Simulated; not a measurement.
# GaHS₂ (singlet): geometry optimisation

Aim: relax a generated start of GaHS₂ (singlet) and see which bonds hold.

Computed with an electronic-structure code, Gaussian basis. Level: RKS PBE0/def2-TZVP.

## (1) Starting geometry

4 atoms, charge 0, spin multiplicity 1.

Atoms are counted from 1 here; the program's logs count them from 0.

Bond lengths: Ga1–S2 2.199 Å, Ga1–S3 2.199 Å, Ga1–H4 1.562 Å, S2–S3 2.279 Å. Angles: S2–Ga1–S3 62.4°, S2–Ga1–H4 148.8°, S3–Ga1–H4 148.8°, Ga1–S2–S3 58.8°, Ga1–S3–S2 58.8°.

As a file:

```xyz
4

Ga   -0.4331   -0.7605   -0.1128
S     1.4799    0.2961    0.1274
S    -0.5004    1.4238    0.1276
H    -1.1996   -2.1065   -0.3123
```

The start was built by rule and, where that kept it together, relaxed with GFN2-xTB. Sticks and bond lists go by distance. No spin-orbit coupling is included. 

## (2) The run

Input file in.yaml:

```yaml
crystal:
  periodic: [false, false, false]
  atoms:
    - {symbol: Ga, position_ang: [-0.433103, -0.760527, -0.112769]}
    - {symbol: S, position_ang: [1.479883, 0.296110, 0.127392]}
    - {symbol: S, position_ang: [-0.500423, 1.423815, 0.127635]}
    - {symbol: H, position_ang: [-1.199601, -2.106492, -0.312345]}
basis:
  gaussian: {orbitals: def2-TZVP}
hamiltonian: {xc: pbe0}
relax: {f_tol: 0.004, max_steps: 80}
```

On the command line:

```
$ dft run in.yaml --threads 1 --pin off --events-out ev --progress --plain --max-ram 2176MiB
```

Standard output:

```text
Functional definition: PBE0
  name "PBE0"
  cite "Adamo & Barone, J. Chem. Phys. 110, 6158 (1999) doi:10.1063/1.478522"
  cite "Perdew, Burke & Ernzerhof, Phys. Rev. Lett. 77, 3865 (1996) doi:10.1103/PhysRevLett.77.3865"
  parent pbe
  parameter a = 0.25
  parameter kappa = 0.804
  parameter beta = 0.06672455060314922
  exchange = (1 - a)*pbe_x(kappa = kappa, mu = beta*pi^2/3) + a*exact_x
  correlation = pbe_c(beta = beta)
999 factors; their error is unknown
mean field evaluation 1: about -74050.3752 eV, gradient 2.8e1 eV
mean field evaluation 2: about -74048.8663 eV, gradient 4.2e1 eV
mean field evaluation 4: about -74051.7356 eV, gradient 1.1e0 eV
mean field evaluation 8: about -74051.9715 eV, gradient 5.7e-2 eV
mean field -74051.97146156 eV, -2721.3597569832 hartree, gradient 3.9e-5 eV, S^2 0.000000; 0 other end points of the search recorded, 0 dependent functions left out
the calculation of the forces begins
reference -74051.97148615 eV, -2721.3597578871 hartree; 32, 32 occupied and 96, 96 virtual orbitals, 999 factors
relax step   1: F+E_penalty+E_count = -74051.97146156 eV  Δ(F+E_penalty+E_count) = +0.000e0 eV  max|allowed force component| = 9.393e-1 eV/Å  Δτ_max = 0.0000 Å  (28 SCF iters, accepted)
these checks for a lower state are left out or cut short: starts, cluster_reference, orbital_swaps, neighbouring_geometries, increment
999 factors; their error is unknown
mean field evaluation 16: about -74051.7678 eV, gradient 2.3e0 eV
mean field -74052.01254753 eV, -2721.3612668647 hartree, gradient 5.1e-6 eV, S^2 0.000000; 0 other end points of the search recorded, 0 dependent functions left out
the calculation of the forces begins
reference -74052.01257209 eV, -2721.3612677674 hartree; 32, 32 occupied and 96, 96 virtual orbitals, 999 factors
relax step   2: F+E_penalty+E_count = -74052.01254753 eV  Δ(F+E_penalty+E_count) = -4.109e-2 eV  max|allowed force component| = 3.150e-1 eV/Å  Δτ_max = 0.0269 Å  (32 SCF iters, accepted)
these checks for a lower state are left out or cut short: starts, cluster_reference, orbital_swaps, neighbouring_geometries, increment
999 factors; their error is unknown
mean field -74052.01705946 eV, -2721.3614326752 hartree, gradient 5.0e-6 eV, S^2 0.000000; 0 other end points of the search recorded, 0 dependent functions left out
the calculation of the forces begins
reference -74052.01708403 eV, -2721.3614335782 hartree; 32, 32 occupied and 96, 96 virtual orbitals, 999 factors
relax step   3: F+E_penalty+E_count = -74052.01705946 eV  Δ(F+E_penalty+E_count) = -4.512e-3 eV  max|allowed force component| = 2.733e-2 eV/Å  Δτ_max = 0.0145 Å  (31 SCF iters, accepted)
these checks for a lower state are left out or cut short: starts, cluster_reference, orbital_swaps, neighbouring_geometries, increment
999 factors; their error is unknown
mean field evaluation 32: about -74051.7822 eV, gradient 2.1e-1 eV
mean field -74052.01708481 eV, -2721.3614336069 hartree, gradient 4.6e-6 eV, S^2 0.000000; 0 other end points of the search recorded, 0 dependent functions left out
the calculation of the forces begins
reference -74052.01710938 eV, -2721.3614345098 hartree; 32, 32 occupied and 96, 96 virtual orbitals, 999 factors
relax step   4: F+E_penalty+E_count = -74052.01708481 eV  Δ(F+E_penalty+E_count) = -2.535e-5 eV  max|allowed force component| = 1.529e-2 eV/Å  Δτ_max = 0.0019 Å  (33 SCF iters, accepted)
these checks for a lower state are left out or cut short: starts, cluster_reference, orbital_swaps, neighbouring_geometries, increment
999 factors; their error is unknown
mean field -74052.01709607 eV, -2721.3614340207 hartree, gradient 4.0e-5 eV, S^2 0.000000; 0 other end points of the search recorded, 0 dependent functions left out
the calculation of the forces begins
reference -74052.01712064 eV, -2721.3614349236 hartree; 32, 32 occupied and 96, 96 virtual orbitals, 999 factors
relax step   5: F+E_penalty+E_count = -74052.01709607 eV  Δ(F+E_penalty+E_count) = -1.126e-5 eV  max|allowed force component| = 7.847e-5 eV/Å  Δτ_max = 0.0006 Å  (21 SCF iters, accepted)
999 factors; their error is unknown
mean field -74052.01709607 eV, -2721.3614340207 hartree, gradient 4.0e-5 eV, S^2 0.000000; 1 other end points of the search recorded, 0 dependent functions left out
the calculation of the forces begins
reference -74052.01712064 eV, -2721.3614349236 hartree; 32, 32 occupied and 96, 96 virtual orbitals, 999 factors
Total energy: -74052.01712064 eV, -2721.3614349236 hartree
Atom 0 at    -0.433508    -0.761238    -0.112875 Å, force    -0.000045    -0.000078    -0.000012 eV/Å
Atom 1 at     1.441290     0.300734     0.125453 Å, force    -0.000005     0.000033     0.000003 eV/Å
Atom 2 at    -0.476754     1.392984     0.125688 Å, force     0.000031     0.000013     0.000003 eV/Å
Atom 3 at    -1.184272    -2.079574    -0.308354 Å, force     0.000019     0.000033     0.000005 eV/Å
Dipole moment:    -0.326336    -0.573044    -0.084969 e Å
```

Run time: 23 s. Hardware: 1 thread of Intel Xeon Platinum 8488C, shared host; peak memory 0.29 GiB.

Step by step:

```
step  energy from step 1 (eV)  largest force component (eV/Å)
   1                   0.0000                          0.9393
   2                  -0.0411                          0.3150
   3                  -0.0456                          0.0273
   4                  -0.0456                          0.0153
   5                  -0.0456                          0.0001
```

Bonds that changed most:

```
  bond  before (Å)  after (Å)  change (Å)
 S2–S3       2.279      2.207      -0.072
Ga1–H4       1.562      1.530      -0.032
Ga1–S3       2.199      2.168      -0.031
Ga1–S2       2.199      2.168      -0.031
```

Mulliken charges at the end point, from the report:

```
atom  value (e)
 Ga1       0.38
  S2      -0.20
  S3      -0.20
  H4       0.02
```

At the end: Bond lengths: Ga1–S2 2.168 Å, Ga1–S3 2.168 Å, Ga1–H4 1.530 Å, S2–S3 2.207 Å. Angles: S2–Ga1–S3 61.2°, S2–Ga1–H4 149.4°, S3–Ga1–H4 149.4°, Ga1–S2–S3 59.4°, Ga1–S3–S2 59.4°.

## (3) Results

```
                  quantity           value
                     steps               5
             energy gained        0.046 eV
shift from the start (rms)         0.032 Å
              total energy  -74052.0171 eV
             dipole moment          3.19 D
```

In words: The bonds of the start are those of the end. S2–S3 went from 2.279 to 2.207 Å. No vibrations were run, so this is a stationary point, not a proven minimum, and this spin need not be the ground state's.
